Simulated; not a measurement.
# HfTa4F: what a guessed cell relaxes into, part 3 of 3

Where does this trial cell of HfTa4F go when cell and atoms are let free?

DFT PBE, scalar-relativistic, plane waves, PAW. The steps go on from the part before.

### Step 6. Relaxation on the finer mesh

The end of the coarse run is made exact in the group found at a tolerance of 0.06 Å and reduced to its primitive cell.

Input file input.yaml:

```yaml
crystal:
  lattice:
    - [0.0, 3.9273738838, 3.9273738838]
    - [3.9273738838, 0.0, 3.9273738838]
    - [3.9273738838, 3.9273738838, 0.0]
  atoms:
    - { symbol: Hf, position: [0.0, 0.0, 0.0] }
    - { symbol: Ta, position: [0.1162652902, 0.6279115699, 0.6279115699] }
    - { symbol: Ta, position: [0.6279115699, 0.6279115699, 0.6279115699] }
    - { symbol: Ta, position: [0.6279115699, 0.6279115699, 0.1162652902] }
    - { symbol: Ta, position: [0.6279115699, 0.1162652902, 0.6279115699] }
    - { symbol: F, position: [0.25, 0.25, 0.25] }
basis:
  ecutwfc: 420
kpoints:
  mp_grid: { grid: [8, 8, 8] }
hamiltonian:
  xc: pbe
scf:
  occupations: { method: gaussian, width: 0.1 }
output:
  forces: true
  stress: true
  eigenvalues: true
  write_density: true
  write_potential: true
  elf: true
  volumetric_format: npy
relax:
  adjacent_minimum: "off"
  f_tol: 0.01
  max_steps: 80
  cell: { stress_tol: 0.05 }
```

On the command line:

```sh
> dft run input.yaml --threads 1 --pin off --max-ram 2560MiB --backend cpu --events-out ev --progress --plain --runs-dir out
```

The log of the run:

```text
Warning: RAYON_NUM_THREADS=1 ignored (pool sized by the plan → 1); use --threads N
Engine: dft, aarch64-unknown-linux-gnu
Pseudopotentials: kind: paw
Pseudopotential: Hf, paw, valence charge 26, recommended cutoff 420 eV (normal), Hf.paw
Pseudopotential: Ta, paw, valence charge 13, recommended cutoff 420 eV (normal), Ta.paw
Pseudopotential: F, paw, valence charge 7, recommended cutoff 420 eV (normal), F.paw
Functional definition: PBE
  parameter kappa = 0.804
  parameter beta = 0.06672455060314922
  exchange = pbe_x(kappa = kappa, mu = beta*pi^2/3)
  correlation = pbe_c(beta = beta)
Crystal: 6 atoms, lattice volume = 121.154 Å³
Basis set: ecut = 420 eV, 2421 PW (Γ), exchange–correlation on 80×80×80 points (8 copies of the dense FFT grid, shifted against one another)
Bands: 51, of which v1, the nominal top of the filled ones, is band 43 counted from 1 (42 counted from 0)
Symmetry: 24 space group operations
Space group: F-43m (ITA 216), of the structure as read, at distance tolerance 4.9e-5 Å
k-points: 29 of 512 (time reversal used)
Non-local potential: Hf, projectors of the file, l = 0: 3, l = 1: 2, l = 2: 2, l = 3: 3
Non-local potential: Ta, projectors of the file, l = 0: 3, l = 1: 2, l = 2: 2, l = 3: 1
Non-local potential: F, projectors of the file, l = 0: 2, l = 1: 2, l = 2: 1
PAW form: soft (Blöchl's): semilocal exchange-correlation on the pseudo side does not see the compensation charge
PAW one-centre angular grid: Hf, 590 points (default); XC on 64 Gauss nodes
PAW one-centre angular grid: Ta, 590 points (default); XC on 64 Gauss nodes
PAW one-centre angular grid: F, 110 points (default); XC on 64 Gauss nodes
Initial density: superposition of atomic densities (neutral atoms: chi_scale 0, normalization atom), corrected by the library's trained network
Initial wavefunctions: pseudopotential atomic-orbital guess
Functional: x = pbe(κ = 0.804, μ = 0.2195149727645171), c = pbe(β = 0.06672455060314922)
SCF iter   1: F=—  HF=-56253.141925 eV  |F-HF|=—  |Δ(HF+E_count)|=         —  Δρ=1.55e-2  dr2=4.25e-1  ethr=1.77e-3  ⟨swp⟩=5.7  Hψ=5738  notcnv=0
preconditioner: auto → Kerker (q_TF=auto, 2.572 Å⁻¹)  [metal: Δε(μ)=0.041 eV  Ē_g=7.746 eV  σ=0.100 eV  W_gap=0.22  n_scr=26 (ndim 8)  ℏωp=22.6 eV  f_vac=0.000  D(μ)=3.14/eV (n_scr^D=14)]
SCF iter   2: F=—  HF=-56253.098031 eV  |F-HF|=—  |Δ(HF+E_count)|=   4.39e-2  Δρ=6.97e-3  dr2=1.10e-1  ethr=5.00e-4  ⟨swp⟩=1.8  Hψ=1760  notcnv=0
SCF iter   3: F=—  HF=-56253.082404 eV  |F-HF|=—  |Δ(HF+E_count)|=   1.56e-2  Δρ=1.72e-3  dr2=7.87e-3  ethr=1.30e-4  ⟨swp⟩=2.0  Hψ=1995  notcnv=0
SCF iter   4: F=—  HF=-56253.080122 eV  |F-HF|=—  |Δ(HF+E_count)|=   2.28e-3  Δρ=9.37e-4  dr2=2.84e-3  ethr=9.26e-6  ⟨swp⟩=2.0  Hψ=2492  notcnv=0  defer=4
SCF iter   5: F=—  HF=-56253.079462 eV  |F-HF|=—  |Δ(HF+E_count)|=   6.60e-4  Δρ=3.99e-4  dr2=5.41e-4  ethr=3.35e-6  ⟨swp⟩=2.0  Hψ=1751  notcnv=0  defer=6
SCF iter   6: F=—  HF=-56253.079309 eV  |F-HF|=—  |Δ(HF+E_count)|=   1.53e-4  Δρ=1.39e-4  dr2=4.50e-5  ethr=6.36e-7  ⟨swp⟩=2.0  Hψ=2144  notcnv=0  defer=25
SCF iter   7: F=—  HF=-56253.079307 eV  |F-HF|=—  |Δ(HF+E_count)|=   2.88e-6  Δρ=3.51e-5  dr2=2.03e-6  ethr=5.30e-8  ⟨swp⟩=2.0  Hψ=2580  notcnv=0  defer=40
SCF iter   8: F=—  HF=-56253.079307 eV  |F-HF|=—  |Δ(HF+E_count)|=   4.73e-7  Δρ=1.12e-5  dr2=1.48e-7  ethr=2.39e-9  ⟨swp⟩=2.1  Hψ=2492  notcnv=0  defer=40
SCF iter   9: F=-56253.079307 eV  HF=-56253.079307 eV  |F-HF|=1.24e-9  |Δ(HF+E_count)|=   6.83e-8  Δρ=3.12e-6  dr2=1.53e-8  ethr=1.18e-10  ⟨swp⟩=14.8  Hψ=10197  notcnv=0
SCF 1 converged in 9 iterations: F = -56253.079307 eV  dr2 = 1.53e-8
  Residual-converged pass: ⟨swp⟩=1.0  Hψ=1596  notcnv=0  max |occ|·‖R‖ = 7.1e-9 eV (tolerance 1.0e-8 eV)  dr2=1.53e-8  dr2_onsite=7.67e-9  max |Δocc| = 2.7e-12
relax step   1: F+E_penalty+E_count = -56253.07930699 eV  Δ(F+E_penalty+E_count) = +0.000e0 eV  max|allowed force component| = 8.482e-2 eV/Å  Δτ_max = 0.0000 Å  P = -0.677 GPa  Ω = 121.154 Å³  (9 SCF iters, dr2 threshold 1.00e-7 eV, accepted)
Crystal: 6 atoms, lattice volume = 119.635 Å³
Basis set: ecut = 420 eV, 2277 PW (Γ), exchange–correlation on 80×80×80 points (8 copies of the dense FFT grid, shifted against one another)
Initial density: handed on by an earlier stage of this run
Initial wavefunctions: those handed on with the density
iter 1 solved again at ethr=8.21e-5 eV; its pass at ethr=3.10e-3 eV (dr2=6.98e-2 eV) is discarded
SCF iter   1: F=—  HF=-56253.090755 eV  |F-HF|=—  |Δ(HF+E_count)|=         —  Δρ=5.58e-3  dr2=6.99e-2  ethr=8.21e-5  ⟨swp⟩=1.0  Hψ=6214  notcnv=0
preconditioner: auto → Kerker (q_TF=auto, 2.577 Å⁻¹)  [metal: Δε(μ)=0.050 eV  Ē_g=7.872 eV  σ=0.100 eV  W_gap=0.27  n_scr=26 (ndim 8)  ℏωp=22.8 eV  f_vac=0.000  D(μ)=3.18/eV (n_scr^D=14)]
SCF iter   2: F=—  HF=-56253.082600 eV  |F-HF|=—  |Δ(HF+E_count)|=   8.15e-3  Δρ=2.56e-3  dr2=2.28e-2  ethr=8.21e-5  ⟨swp⟩=1.0  Hψ=1479  notcnv=0
SCF iter   3: F=—  HF=-56253.077943 eV  |F-HF|=—  |Δ(HF+E_count)|=   4.66e-3  Δρ=6.64e-4  dr2=1.89e-3  ethr=2.68e-5  ⟨swp⟩=2.0  Hψ=1764  notcnv=0
SCF iter   4: F=—  HF=-56253.077541 eV  |F-HF|=—  |Δ(HF+E_count)|=   4.02e-4  Δρ=2.79e-4  dr2=2.44e-4  ethr=2.22e-6  ⟨swp⟩=2.0  Hψ=1688  notcnv=0
SCF iter   5: F=—  HF=-56253.077525 eV  |F-HF|=—  |Δ(HF+E_count)|=   1.63e-5  Δρ=1.39e-4  dr2=2.34e-5  ethr=2.87e-7  ⟨swp⟩=2.0  Hψ=2216  notcnv=0
SCF iter   6: F=—  HF=-56253.077474 eV  |F-HF|=—  |Δ(HF+E_count)|=   5.06e-5  Δρ=5.63e-5  dr2=2.82e-6  ethr=2.75e-8  ⟨swp⟩=3.0  Hψ=2777  notcnv=0
SCF iter   7: F=-56253.077475 eV  HF=-56253.077476 eV  |F-HF|=2.76e-7  |Δ(HF+E_count)|=   1.61e-6  Δρ=1.20e-5  dr2=1.53e-7  ethr=7.06e-10  ⟨swp⟩=11.9  Hψ=12052  notcnv=0
SCF 2 converged in 7 iterations: F = -56253.077475 eV  dr2 = 1.53e-7
  Residual-converged pass: ⟨swp⟩=1.1  Hψ=1598  notcnv=0  max |occ|·‖R‖ = 7.0e-9 eV (tolerance 1.0e-8 eV)  dr2=1.53e-7  dr2_onsite=4.40e-7  max |Δocc| = 1.9e-13
relax step   2: F+E_penalty+E_count = -56253.07747540 eV  Δ(F+E_penalty+E_count) = +1.832e-3 eV  max|allowed force component| = 1.204e-1 eV/Å  Δτ_max = 0.0093 Å  P = +1.174 GPa  Ω = 119.635 Å³  energy of the carried Pulay correction = +1.415e-3 eV  (7 SCF iters, dr2 threshold 6.00e-7 eV, rejected (line search))
Crystal: 6 atoms, lattice volume = 120.613 Å³
Basis set: ecut = 420 eV, 2397 PW (Γ), exchange–correlation on 80×80×80 points (8 copies of the dense FFT grid, shifted against one another)
iter 1 solved again at ethr=3.01e-5 eV; its pass at ethr=3.10e-3 eV (dr2=2.56e-2 eV) is discarded
SCF iter   1: F=—  HF=-56253.087378 eV  |F-HF|=—  |Δ(HF+E_count)|=         —  Δρ=3.42e-3  dr2=2.63e-2  ethr=3.01e-5  ⟨swp⟩=1.0  Hψ=5191  notcnv=0
preconditioner: auto → Kerker (q_TF=auto, 2.574 Å⁻¹)  [metal: Δε(μ)=0.021 eV  Ē_g=7.888 eV  σ=0.100 eV  W_gap=0.12  n_scr=26 (ndim 8)  ℏωp=22.7 eV  f_vac=0.000  D(μ)=3.38/eV (n_scr^D=14)]
SCF iter   2: F=—  HF=-56253.084196 eV  |F-HF|=—  |Δ(HF+E_count)|=   3.18e-3  Δρ=1.51e-3  dr2=8.32e-3  ethr=3.01e-5  ⟨swp⟩=1.0  Hψ=1479  notcnv=0
SCF iter   3: F=—  HF=-56253.082699 eV  |F-HF|=—  |Δ(HF+E_count)|=   1.50e-3  Δρ=5.28e-4  dr2=9.44e-4  ethr=9.79e-6  ⟨swp⟩=2.0  Hψ=2068  notcnv=0
SCF iter   4: F=—  HF=-56253.082321 eV  |F-HF|=—  |Δ(HF+E_count)|=   3.78e-4  Δρ=2.68e-4  dr2=3.02e-4  ethr=1.11e-6  ⟨swp⟩=2.1  Hψ=2509  notcnv=0
SCF iter   5: F=—  HF=-56253.082234 eV  |F-HF|=—  |Δ(HF+E_count)|=   8.63e-5  Δρ=1.45e-4  dr2=5.70e-5  ethr=3.56e-7  ⟨swp⟩=2.0  Hψ=1976  notcnv=0
SCF iter   6: F=—  HF=-56253.082231 eV  |F-HF|=—  |Δ(HF+E_count)|=   3.20e-6  Δρ=2.62e-5  dr2=5.20e-7  ethr=6.71e-8  ⟨swp⟩=2.0  Hψ=2129  notcnv=0
SCF iter   7: F=—  HF=-56253.082202 eV  |F-HF|=—  |Δ(HF+E_count)|=   2.93e-5  Δρ=6.84e-6  dr2=5.66e-8  ethr=6.12e-10  ⟨swp⟩=2.0  Hψ=2274  notcnv=0
SCF iter   8: F=—  HF=-56253.082202 eV  |F-HF|=—  |Δ(HF+E_count)|=   1.06e-8  Δρ=1.40e-6  dr2=2.18e-9  ethr=6.66e-11  ⟨swp⟩=2.0  Hψ=2592  notcnv=0
SCF iter   9: F=—  HF=-56253.082202 eV  |F-HF|=—  |Δ(HF+E_count)|=  8.88e-10  Δρ=4.23e-7  dr2=2.39e-10  ethr=2.57e-12  ⟨swp⟩=2.0  Hψ=2584  notcnv=0
SCF iter  10: F=-56253.082202 eV  HF=-56253.082202 eV  |F-HF|=2.91e-11  |Δ(HF+E_count)|=  5.09e-11  Δρ=1.21e-7  dr2=1.49e-11  ethr=1.00e-12  ⟨swp⟩=6.6  Hψ=7140  notcnv=0
the search or the solves at the SCF's close seem to have found levels that the self-consistency loop had missed (the run counts 1). By its estimate they hold under 1e-12 electrons; where the run keeps them, the occupations were computed again with them
SCF 3 converged in 10 iterations: F = -56253.082202 eV  dr2 = 1.49e-11
relax step   3: F+E_penalty+E_count = -56253.08220181 eV  Δ(F+E_penalty+E_count) = -2.895e-3 eV  max|allowed force component| = 1.687e-3 eV/Å  Δτ_max = 0.0040 Å  P = -0.020 GPa  Ω = 120.613 Å³  energy of the carried Pulay correction = +5.013e-4 eV  (10 SCF iters, accepted)
Initial wavefunctions: pseudopotential atomic-orbital guess (no wavefunctions were taken with the density)
iter 1 solved again at ethr=4.56e-8 eV; its pass at ethr=3.10e-3 eV (dr2=3.88e-5 eV) is discarded
SCF iter   1: F=—  HF=-56253.081690 eV  |F-HF|=—  |Δ(HF+E_count)|=         —  Δρ=2.35e-5  dr2=1.04e-7  ethr=4.56e-8  ⟨swp⟩=4.0  Hψ=9627  notcnv=0
preconditioner: auto → Kerker (q_TF=auto, 2.574 Å⁻¹)  [metal: Δε(μ)=0.026 eV  Ē_g=7.873 eV  σ=0.100 eV  W_gap=0.15  n_scr=26 (ndim 8)  ℏωp=22.7 eV  f_vac=0.000  D(μ)=3.30/eV (n_scr^D=14)]
SCF iter   2: F=—  HF=-56253.081667 eV  |F-HF|=—  |Δ(HF+E_count)|=   2.30e-5  Δρ=1.08e-5  dr2=1.93e-8  ethr=1.22e-10  ⟨swp⟩=2.2  Hψ=2716  notcnv=0
SCF iter   3: F=—  HF=-56253.081667 eV  |F-HF|=—  |Δ(HF+E_count)|=   2.22e-8  Δρ=3.26e-6  dr2=3.33e-9  ethr=2.27e-11  ⟨swp⟩=2.0  Hψ=2203  notcnv=0
SCF iter   4: F=—  HF=-56253.081667 eV  |F-HF|=—  |Δ(HF+E_count)|=   1.16e-9  Δρ=1.14e-6  dr2=8.00e-10  ethr=3.92e-12  ⟨swp⟩=2.3  Hψ=2335  notcnv=0
iter 5 did not close the SCF: its close was put off for the readings that it lacked (scf_convergence_deferred on its scf_iter line)
SCF iter   5: F=-56253.081667 eV  HF=-56253.081667 eV  |F-HF|=5.09e-11  |Δ(HF+E_count)|=  2.11e-10  Δρ=1.78e-7  dr2=3.87e-11  ethr=1.00e-12  ⟨swp⟩=2.0  Hψ=2306  notcnv=0
SCF iter   6: F=-56253.081667 eV  HF=-56253.081667 eV  |F-HF|=0.00e0  |Δ(HF+E_count)|=  2.91e-11  Δρ=3.64e-8  dr2=4.06e-12  ethr=1.00e-12  ⟨swp⟩=5.8  Hψ=6487  notcnv=0
SCF 4 converged in 6 iterations: F = -56253.081667 eV  dr2 = 4.06e-12
relax step   4: F+E_penalty+E_count = -56253.08166716 eV  Δ(F+E_penalty+E_count) = +5.346e-4 eV  max|allowed force component| = 1.674e-3 eV/Å  Δτ_max = 0.0000 Å  P = -0.027 GPa  Ω = 120.613 Å³  stress off target by 2.74e-2 GPa  SCF on the basis re-selected at this cell (its energy is not comparable with the rows above)  (6 SCF iters)
basis re-selected at this cell: Δ(F+E_penalty+E_count) = +5.346e-4 eV, ΔP = -0.007 GPa vs the last step (what re-selecting the basis moved, of the pressure what is left beyond the Pulay correction that the steps carried, after the strain that the cell walked since its last selection, with what the two solves' SCF thresholds leave and, on support functions, any second-order correction that the steps lacked; it is no measure of the basis error at this ecutwfc). This SCF's stress stands 2.74e-2 GPa from its target on what of the cell is left free (relax.cell.stress_tol is 5.00e-2 GPa) and its largest allowed force component is 1.67e-3 eV/Å (relax.f_tol is 1.00e-2 eV/Å): within both
SCF converged after 6 iterations
Free energy (F): -56253.081667 eV
Harris-Foulkes:  -56253.081667 eV  (|F-HF|=0.00e0)
Internal energy: -56253.065184 eV  (E = F + TS)
E sigma→0 (E₀):  -56253.073426 eV
Entropy (-TS):   -0.016483 eV (-2.747 meV/atom)
Fermi energy:    14.890120 eV
--- Per-component energies (eV) ---
  E_band       = -689.580785
  E_kinetic    = 2083.230236
  E_local      = -9426.282754  (includes V_loc(G=0)·N_el)
  E_nonlocal   = -1107.494148
  E_hartree    = 4014.123559
  E_xc         = -1247.528085
  E_vxc        = -1176.431896  (∫ρ·V_xc dr)
  E_paw        = -40712.505809  (= ΣΔE_a)
  E_vpaw       = 909.148058  (= ΣTr[D̂ρ^β])
  E_aug_tail   = 0.002633  (compensation charges beyond the density's cutoff)
  E_ewald      = -9856.610817
  E_smearing   = -0.016483  (= −TS)
  E_closure    = 0.000000  (closes the sum)
  Σ components = -56253.081667   (vs F -56253.081667, Δ=0.00e0)
--- Forces (eV/Å), atoms counted from 1 ---
  atom   1  Hf     0.00000000    -0.00000000     0.00000000
  atom   2  Ta     0.00167381    -0.00167381    -0.00167381
  atom   3  Ta     0.00167381     0.00167381     0.00167381
  atom   4  Ta    -0.00167381    -0.00167381     0.00167381
  atom   5  Ta    -0.00167381     0.00167381    -0.00167381
  atom   6  F     -0.00000000     0.00000000    -0.00000000
  max |Σ_I F_I| component: 5.68e-17 eV/Å
--- Stress (GPa, compression-positive) ---
       -0.027396       0.000000       0.000000
        0.000000      -0.027396      -0.000000
        0.000000      -0.000000      -0.027396
  P = ⅓ Tr σ = -0.0274 GPa (-0.274 kbar)
--- Band table (eV; the first three rows and the last of 29) ---
  k-point 0: bands = ["-52.6298", "-52.4740", "-52.4740", "-52.4740", "-47.4264", "-20.1550", "-19.5431", "-19.5431", "-19.5431", "-19.3498", "-19.3498", "-18.7619", "-18.7619", "-18.7619", "-18.4199", "-18.4199", "-18.4199", "-16.0157", "-16.0157", "-16.0157", "-7.4427", "2.5883", "2.6000", "2.6000", "2.6000", "2.6089", "2.6089", "2.6089", "7.8802", "10.4279", "10.4279", "10.4279", "10.5119", "11.5405", "11.5405", "11.5405", "13.3688", "13.3688", "13.5103", "13.5103", "13.5103", "15.6180", "15.6180", "15.8964", "15.8964", "15.8964", "18.0435", "18.3095", "18.3095", "18.3095", "18.4553"]
  k-point 1: bands = ["-52.6258", "-52.4780", "-52.4740", "-52.4740", "-47.4264", "-20.1187", "-19.5319", "-19.5267", "-19.5267", "-19.3413", "-19.3413", "-18.7826", "-18.7826", "-18.7619", "-18.4773", "-18.4276", "-18.4276", "-16.0167", "-16.0154", "-16.0154", "-7.4420", "2.5883", "2.5999", "2.5999", "2.6000", "2.6090", "2.6090", "2.6090", "8.0205", "10.2964", "10.4443", "10.4443", "10.7968", "11.6322", "11.6419", "11.6419", "13.3573", "13.4144", "13.4144", "13.5485", "13.5485", "15.5832", "15.5832", "15.7093", "15.8590", "15.8590", "17.5927", "18.1277", "18.1277", "18.2722", "18.3180"]
  k-point 2: bands = ["-52.6153", "-52.4888", "-52.4740", "-52.4740", "-47.4265", "-20.0271", "-19.4904", "-19.4904", "-19.4900", "-19.3075", "-19.3075", "-18.8451", "-18.8451", "-18.7618", "-18.6347", "-18.4438", "-18.4438", "-16.0192", "-16.0147", "-16.0147", "-7.4405", "2.5883", "2.5997", "2.5997", "2.5999", "2.6091", "2.6091", "2.6091", "8.3848", "10.3399", "10.4846", "10.4846", "11.0997", "11.8936", "11.8936", "11.9472", "13.0307", "13.4380", "13.4380", "13.7955", "13.7955", "15.1694", "15.4333", "15.4333", "15.7999", "15.7999", "16.5356", "17.8003", "17.8003", "18.0921", "18.1850"]
  k-point 28: bands = ["-52.5759", "-52.5287", "-52.4739", "-52.4739", "-47.4265", "-19.6566", "-19.4977", "-19.3874", "-19.3445", "-19.2167", "-19.1788", "-19.0335", "-19.0196", "-18.8781", "-18.8603", "-18.5576", "-18.5527", "-16.0202", "-16.0153", "-16.0145", "-7.4372", "2.5881", "2.5992", "2.5994", "2.5998", "2.6094", "2.6096", "2.6097", "9.9545", "10.2016", "10.2305", "11.3069", "11.6400", "11.8130", "12.8375", "13.2108", "13.2162", "13.3959", "13.5054", "13.6707", "13.9818", "14.1215", "15.0643", "15.0656", "15.2740", "15.4746", "15.9262", "15.9864", "16.2877", "16.8663", "17.0147"]
--- Relaxed structure (3 steps of the walk, 2 accepted, 1 SCFs on fresh bases) ---
  F+E_penalty+E_count = -56253.08166716 eV   max|allowed force component| = 1.674e-3 eV/Å   (the final SCF, on the basis selected at the relaxed cell)
  cell:  # Å, volume = 120.6135 Å³
    - [-2.2419636944740594e-33, 3.921527782680186, 3.921527782680186]
    - [3.921527782680186, -3.4648529823690016e-33, 3.921527782680186]
    - [3.921527782680186, 3.921527782680186, -3.4648529823690016e-33]
  atoms:
    - { symbol: Hf, position: [5.18576623546723e-18, 5.204170427930422e-18, 5.222574620393615e-18] }
    - { symbol: Ta, position: [0.11537930486690418, 0.6282068983776986, 0.6282068983776986] }
    - { symbol: Ta, position: [0.6282068983776986, 0.6282068983776986, 0.6282068983776986] }
    - { symbol: Ta, position: [0.6282068983776986, 0.6282068983776986, 0.11537930486690418] }
    - { symbol: Ta, position: [0.6282068983776986, 0.11537930486690418, 0.6282068983776986] }
    - { symbol: F, position: [0.25, 0.25, 0.25] }
```

Run time: 95 s. Hardware: 1 thread of Arm Neoverse V1, shared host; peak memory 0.46 GiB.

The steps of the relaxation:

```csv
step,E - E(step 1) (eV/cell),largest force component (eV/Å),pressure (GPa),volume (Å³)
1,0.0000,0.0848,-0.68,121.15
2,0.0018,0.1204,1.17,119.64
3,-0.0029,0.0017,-0.02,120.61
4,-0.0024,0.0017,-0.03,120.61
```

Step 1 is the start. Step 4 repeats the geometry before it on a plane-wave basis chosen anew for that cell, so its energy need not be comparable with the rows above. Step 2 was tried and not accepted.

Lengths and angles in the start's conventional setting:

|  | before | after | change |
| --- | --- | --- | --- |
| a (Å) | 7.855 | 7.843 | -0.1 % |
| b (Å) | 7.855 | 7.843 | -0.1 % |
| c (Å) | 7.855 | 7.843 | -0.1 % |
| volume (Å³/atom) | 20.19 | 20.10 | -0.4 % |
| shortest distance (Å) | 2.712 | 2.702 | -0.4 % |
| space group (0.01 Å) | F-43m | F-43m | same |

The run keeps the 24 symmetry operations of the start, so it could not have lowered the symmetry.

Axes a, b and c in the maps are those of this run's conventional cell (a, b, c = 7.843, 7.843, 7.843 Å).

Density in a lattice plane of the grid's cell (edges 7.84 and 7.84 Å, at 0.128 of the third edge), which holds Ta.

Ten even steps from '0' (0.06 e/Å³) to '9' (4.39 e/Å³):
```
000000000000025752000000
000000000000159996100000
000000000000059896100000
000000000000026863100000
000000000000001110001110
000000000000000000136862
000000000000000000169895
100000000000000000169995
000000000000000000025752
000100000001110000000100
025752000000000000000000
159996100000000000000000
059896100000000000000000
026863100000000000000000
001110001110000000000000
000000136862000000000000
000000169895000000000000
000000169995100000000000
000000025752000000000000
110000000100000100000001
```
Columns run along the first of these edges and rows up along the second, over one cell in 24 and 20 even steps from the bottom left corner. Atoms in the plane (fractional): Ta at (0.13, 0.37), Ta at (0.63, 0.87), Ta at (0.37, 0.13), Ta at (0.87, 0.63).

ELF in the same plane.

Values, 12 rows by 12 columns:
```
0.14 0.06 0.10 0.13 0.13 0.28 0.23 0.66 0.63 0.22 0.57 0.29
0.34 0.10 0.08 0.18 0.09 0.13 0.18 0.63 0.60 0.27 0.59 0.57
0.21 0.13 0.18 0.45 0.18 0.13 0.21 0.22 0.27 0.30 0.27 0.22
0.18 0.13 0.09 0.18 0.08 0.10 0.34 0.57 0.59 0.27 0.60 0.63
0.23 0.28 0.13 0.13 0.10 0.06 0.14 0.29 0.57 0.22 0.63 0.66
0.39 0.23 0.18 0.21 0.34 0.14 0.32 0.14 0.34 0.21 0.18 0.23
0.23 0.66 0.63 0.22 0.57 0.29 0.14 0.06 0.10 0.13 0.13 0.28
0.18 0.63 0.60 0.27 0.59 0.57 0.34 0.10 0.08 0.18 0.09 0.13
0.21 0.22 0.27 0.30 0.27 0.22 0.21 0.13 0.18 0.45 0.18 0.13
0.34 0.57 0.59 0.27 0.60 0.63 0.18 0.13 0.09 0.18 0.08 0.10
0.14 0.29 0.57 0.22 0.63 0.66 0.23 0.28 0.13 0.13 0.10 0.06
0.32 0.14 0.34 0.21 0.18 0.23 0.39 0.23 0.18 0.21 0.34 0.14
```
Columns run along the first of these edges and rows up along the second, over one cell in 12 and 12 even steps from the bottom left corner. Atoms in the plane (fractional): Ta at (0.13, 0.37), Ta at (0.63, 0.87), Ta at (0.37, 0.13), Ta at (0.87, 0.63).

Both are smooth fields of the valence electrons: close to the nuclei they are not physical.

Maxima of ELF outside the ion cores: 0.81 in the shell around F, 0.6 Å from F; 0.70 between the atoms, 1.7 Å from Ta.

### Step 7. Summary of results

The summary covers parts 1 to 3. Changes of volume or cell count from the first structure of part 1.

| quantity | value |
| --- | --- |
| symmetry at the end (tolerance 0.05 Å) | space group F-43m (No. 216) |
| conventional cell | a = 7.843 Å, b = 7.843 Å, c = 7.843 Å, α = 90.00°, β = 90.00°, γ = 90.00° |
| volume | 20.10 Å³/atom |
| energy over the elements (uncorrected; H, N, O, F and Cl as molecules) | +0.48 eV/atom |
| gap on the mesh | none (metal) |

The space group F-43m (No. 216) is kept, and the volume per atom grows by 35.4 % from the first guess. The formation energy is positive, so the separate elements lie lower. No finished test with a distortion of lower symmetry is shown, so the end may be a saddle point. Spin-orbit coupling is left out for Hf, Ta. A spin-polarised run here lost its starting moments, which speaks against magnetism, though one start doesn't rule it out. Other magnetic orders were not searched.
